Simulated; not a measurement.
# NaCuP: one candidate of a structure search, part 3 of 3

Where does this trial cell of NaCuP go when cell and atoms are let free?

DFT PBE, scalar-relativistic, plane waves, PAW.

**4. A further run, with the input changed**

The input, input.yaml:

```yaml
crystal:
  lattice:
    - [3.8679571378, 2.6e-09, 0.0]
    - [-1.9339785712, 3.3497491407, 0.0]
    - [0.0, 0.0, 8.8774810782]
  atoms:
    - { symbol: Na, position: [0.0, 0.0, 0.5] }
    - { symbol: Na, position: [0.0, 0.0, 0.0] }
    - { symbol: Cu, position: [0.6666666667, 0.3333333333, 0.25] }
    - { symbol: Cu, position: [0.3333333333, 0.6666666667, 0.75] }
    - { symbol: P, position: [0.6666666667, 0.3333333333, 0.75] }
    - { symbol: P, position: [0.3333333333, 0.6666666667, 0.25] }
basis:
  ecutwfc: 420
kpoints:
  mp_grid: { grid: [12, 12, 6] }
hamiltonian:
  xc: lda+u
scf:
  occupations: { method: gaussian, width: 0.1 }
  max_iter: 75
output:
  forces: true
  eigenvalues: true
  stress: true
```

Started as:

```
dft run input.yaml --threads 1 --pin off --max-ram 2048MiB --backend cpu --events-out ev --progress --plain --runs-dir out
```

Standard output:

```text
Error: YAML parse error: error: line 18 column 7: hamiltonian.xc: unknown variant `lda+u`, expected one of `lda`, `lda-pw`, `pw92`, `pbe`, `pbesol`, `rpbe`, `revpbe`, `blyp`, `pbe0`, `revpbe0`, `b3lyp`, `b3lyp5`, `hse06`, `wpbeh`, `hiss`, `lc_wpbe`, `cam_b3lyp`, `hf`, `r2scan`, `r2scanh`, `r2scan0`, `r2scan50`
  --> <input>:18:7
   |
16 |   mp_grid: { grid: [12, 12, 6] }
17 | hamiltonian:
18 |   xc: lda+u
   |       ^ hamiltonian.xc: unknown variant `lda+u`, expected one of `lda`, `lda-pw`, `pw92`, `pbe`, `pbesol`, `rpbe`, `revpbe`, `blyp`, `pbe0`, `revpbe0`, `b3lyp`, `b3lyp5`, `hse06`, `wpbeh`, `hiss`, `lc_wpbe`, `cam_b3lyp`, `hf`, `r2scan`, `r2scanh`, `r2scan0`, `r2scan50`
19 | scf:
20 |   occupations: { method: gaussian, width: 0.1 }
   |
```

Wall time 0.02 s (1 thread of Arm Neoverse V1, shared host); peak memory 0.021 GiB.

**5. Why it ended so**

Nothing was computed: the input was turned down at the start. The line that matters: «line 18 column 7: hamiltonian.xc: unknown variant `lda+u`, expected one of `lda`, `lda-pw`, `pw92`, `pbe`, `pbesol`, `rpbe`, `revpbe`, `blyp`, ...»

The suspect setting: hamiltonian.xc is lda+u. No functional of that name is defined in this program.

The cure: set hamiltonian.xc to pbe. Any name on the list would pass the check; a listed functional of a like name need not be the same functional.

**6. Relaxing again on a mesh for the new cell**

The input, input.yaml:

```yaml
crystal:
  lattice:
    - [3.8679571378, 2.6e-09, 0.0]
    - [-1.9339785712, 3.3497491407, 0.0]
    - [0.0, 0.0, 8.8774810782]
  atoms:
    - { symbol: Na, position: [0.0, 0.0, 0.5] }
    - { symbol: Na, position: [0.0, 0.0, 0.0] }
    - { symbol: Cu, position: [0.6666666667, 0.3333333333, 0.25] }
    - { symbol: Cu, position: [0.3333333333, 0.6666666667, 0.75] }
    - { symbol: P, position: [0.6666666667, 0.3333333333, 0.75] }
    - { symbol: P, position: [0.3333333333, 0.6666666667, 0.25] }
basis:
  ecutwfc: 420
kpoints:
  mp_grid: { grid: [12, 12, 4] }
hamiltonian:
  xc: pbe
scf:
  occupations: { method: gaussian, width: 0.1 }
output:
  forces: true
  stress: true
  eigenvalues: true
relax:
  adjacent_minimum: "off"
  f_tol: 0.01
  max_steps: 80
  cell: { stress_tol: 0.05 }
```

Started as:

```
dft run input.yaml --threads 1 --pin off --max-ram 2048MiB --backend cpu --events-out ev --progress --plain --runs-dir out
```

Standard output (excerpt; [...] marks lines left out):

```text
Warning: RAYON_NUM_THREADS=1 ignored (pool sized by the plan → 1); use --threads N
[...]
[... 5 set-up lines as earlier in the session ...]
[...]
Crystal: 6 atoms, lattice volume = 115.023 Å³
[...]
  cell:  # Å, volume = 115.0227 Å³
    - [3.867957137751418, 2.6279056065980514e-9, 0.0]
    - [-1.933978571151542, 3.3497491407281204, 0.0]
    - [0.0, 0.0, 8.8774810782]
  atoms:
    - { symbol: Na, position: [0.0, 0.0, 0.5] }
    - { symbol: Na, position: [0.0, 0.0, 0.0] }
    - { symbol: Cu, position: [0.6666666666666666, 0.3333333333333333, 0.25] }
    - { symbol: Cu, position: [0.33333333333333337, 0.6666666666666667, 0.75] }
    - { symbol: P, position: [0.6666666666666666, 0.3333333333333333, 0.75] }
    - { symbol: P, position: [0.33333333333333337, 0.6666666666666667, 0.25] }
```

Wall time 32 s (1 thread of Arm Neoverse V1, shared host); peak memory 0.49 GiB.

The steps of the relaxation:

```csv
step,E - E(step 1) (eV/cell),largest force component (eV/Å),pressure (GPa),volume (Å³)
1,0.0000,0.0000,0.01,115.02
2,0.0000,0.0000,0.01,115.02
```

Step 1 is the start. Step 2 repeats the geometry before it on a plane-wave basis chosen anew for that cell, so its energy need not be comparable with the rows above.

|  | before | after | change |
| --- | --- | --- | --- |
| a (Å) | 3.868 | 3.868 | 0.0 % |
| b (Å) | 3.868 | 3.868 | 0.0 % |
| c (Å) | 8.877 | 8.877 | 0.0 % |
| volume (Å³/atom) | 19.17 | 19.17 | 0.0 % |
| shortest distance (Å) | 2.233 | 2.233 | 0.0 % |
| space group (0.01 Å) | P6_3/mmc | P6_3/mmc | same |

The run keeps the 24 symmetry operations of the start, so it could not have lowered the symmetry.

**7. Outcome**

This closing draws on all 3 parts. Changes of volume or cell count from the first structure of part 1.

| quantity | value |
| --- | --- |
| symmetry at the end (tolerance 0.05 Å) | space group P6_3/mmc (No. 194) |
| conventional cell | a = 3.868 Å, b = 3.868 Å, c = 8.877 Å, α = 90.00°, β = 90.00°, γ = 120.00° |
| volume | 19.17 Å³/atom |
| energy over the elements, black P | -0.26 eV/atom |
| gap on the mesh | none (metal) |

**Reading.** The space group P6_3/mmc (No. 194) is kept, and the volume per atom grows by 9.8 % from the first guess. It lies below the elements, which doesn't yet make it stable: competing phases were not computed in this session. No finished test with a distortion of lower symmetry is shown, so the end may be a saddle point.
